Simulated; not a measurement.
**Excited configurations of Rb**

How tightly is the outer electron of Rb held in higher orbitals? Ground state, ion and excited configurations are run in turn.

The numbers are computed with a radial shooting solver on a logarithmic mesh, Libxc functionals (Dirac Kohn-Sham, PBEsol, spin-unpolarised, spherical densities, finite nucleus; open shells fill j = l - 1/2 first), except any that are marked as measured or tabulated.

### 1 The system

```
element            : rubidium (Z = 37)
charge             : 0
electrons          : 37
configuration      : [Kr] 5s1
nuclear rms radius : 4.2036 fm
```

### 2 Ground configuration: [Kr] 5s1

Input:

```text
Z 37
configuration [Kr] 5s1
relativity Dirac
functional pbe_sol,pbe_sol
spin unpolarised
j_filling energy
nucleus finite rms 4.2036 fm
c 137.035999084
```

### 3 The ion: [Kr]

Settings, as their differences from step 2:

```diff
@@ -1,3 +1,3 @@
 Z 37
-configuration [Kr] 5s1
+configuration [Kr]
 relativity Dirac
```

### 4 Outer electron in 4d: [Kr] 4d1

Settings, as their differences from step 3:

```diff
@@ -1,3 +1,3 @@
 Z 37
-configuration [Kr]
+configuration [Kr] 4d1
 relativity Dirac
```

### 5 Outer electron in 4f: [Kr] 4f1

Settings, as their differences from step 4:

```diff
@@ -1,3 +1,3 @@
 Z 37
-configuration [Kr] 4d1
+configuration [Kr] 4f1
 relativity Dirac
```

### 6 Outer electron in 5p: [Kr] 5p1

Settings, as their differences from step 5:

```diff
@@ -1,3 +1,3 @@
 Z 37
-configuration [Kr] 4f1
+configuration [Kr] 5p1
 relativity Dirac
```

### 7 Outer electron in 5d: [Kr] 5d1

Settings, as their differences from step 6:

```diff
@@ -1,3 +1,3 @@
 Z 37
-configuration [Kr] 5p1
+configuration [Kr] 5d1
 relativity Dirac
```

### 8 Outer electron in 6s: [Kr] 6s1

Settings, as their differences from step 7:

```diff
@@ -1,3 +1,3 @@
 Z 37
-configuration [Kr] 5d1
+configuration [Kr] 6s1
 relativity Dirac
```

### 9 Outer electron in 6p: [Kr] 6p1

Settings, as their differences from step 8:

```diff
@@ -1,3 +1,3 @@
 Z 37
-configuration [Kr] 6s1
+configuration [Kr] 6p1
 relativity Dirac
```

### 10 Outer electron in 6d: [Kr] 6d1

Settings, as their differences from step 9:

```diff
@@ -1,3 +1,3 @@
 Z 37
-configuration [Kr] 6p1
+configuration [Kr] 6d1
 relativity Dirac
```

### 11 Outer electron in 6f: [Kr] 6f1

Settings, as their differences from step 10:

```diff
@@ -1,3 +1,3 @@
 Z 37
-configuration [Kr] 6d1
+configuration [Kr] 6f1
 relativity Dirac
```

### 12 Outer electron in 7s: [Kr] 7s1

Settings, as their differences from step 11:

```diff
@@ -1,3 +1,3 @@
 Z 37
-configuration [Kr] 6f1
+configuration [Kr] 7s1
 relativity Dirac
```

### 13 Outer electron in 7p: [Kr] 7p1

Settings, as their differences from step 12:

```diff
@@ -1,3 +1,3 @@
 Z 37
-configuration [Kr] 7s1
+configuration [Kr] 7p1
 relativity Dirac
```

### 14 Outer electron in 7d: [Kr] 7d1

Settings, as their differences from step 13:

```diff
@@ -1,3 +1,3 @@
 Z 37
-configuration [Kr] 7p1
+configuration [Kr] 7d1
 relativity Dirac
```

**Question.** What will these runs give? Wanted: for each run, outer orbital; excitation; binding; n*; quantum defect; <r>.

As calculated:

| outer orbital | excitation (eV) | binding (eV) | n* | quantum defect | <r> (bohr) |
| --- | --- | --- | --- | --- | --- |
| 4d | 2.207 | 1.862 | 2.703 | 1.297 | 8.040 |
| 4f | 3.171 | 0.898 | 3.892 | 0.108 | 17.62 |
| 5p | 1.472 | 2.597 | 2.289 | 2.711 | 7.229 |
| 5d | 2.819 | 1.249 | 3.300 | 1.700 | 14.44 |
| 6s | 2.228 | 1.840 | 2.719 | 3.281 | 11.70 |
| 6p | 2.695 | 1.374 | 3.147 | 2.853 | 14.93 |
| 6d | 3.270 | 0.799 | 4.128 | 1.872 | 24.79 |
| 7s | 3.022 | 1.047 | 3.605 | 3.395 | 20.85 |
| 7p | 3.222 | 0.847 | 4.009 | 2.991 | 25.21 |
| 7d | 3.520 | 0.549 | 4.977 | 2.023 | 38.04 |

**Reading.** Binding is E(ion) − E, and n* = 1/√(2·binding) in atomic units. The Δ-SCF energy to the ion that was run is 4.069 eV (NIST's first ionisation energy, to the ion's ground state: 4.177 eV, measured). Mean quantum defects: d 1.72, f 0.11, p 2.85, s 3.34. They fall with l, since high-l orbitals stay out of the core. Self-interaction in the functional shifts them, so they are the method's values and not measured ones. Spin polarisation and multiplet splitting are left out, so open shells lie too high by an amount that depends on their filling.

**Sources of the measured values.**

NIST reports: ionisation energy of Rb 4.17713 eV.

Cost: 13 timed runs behind this (1 unconverged or failed) lasted 0.1 to 0.99 s of wall time each (median 0.14 s), on one thread (processor not recorded).
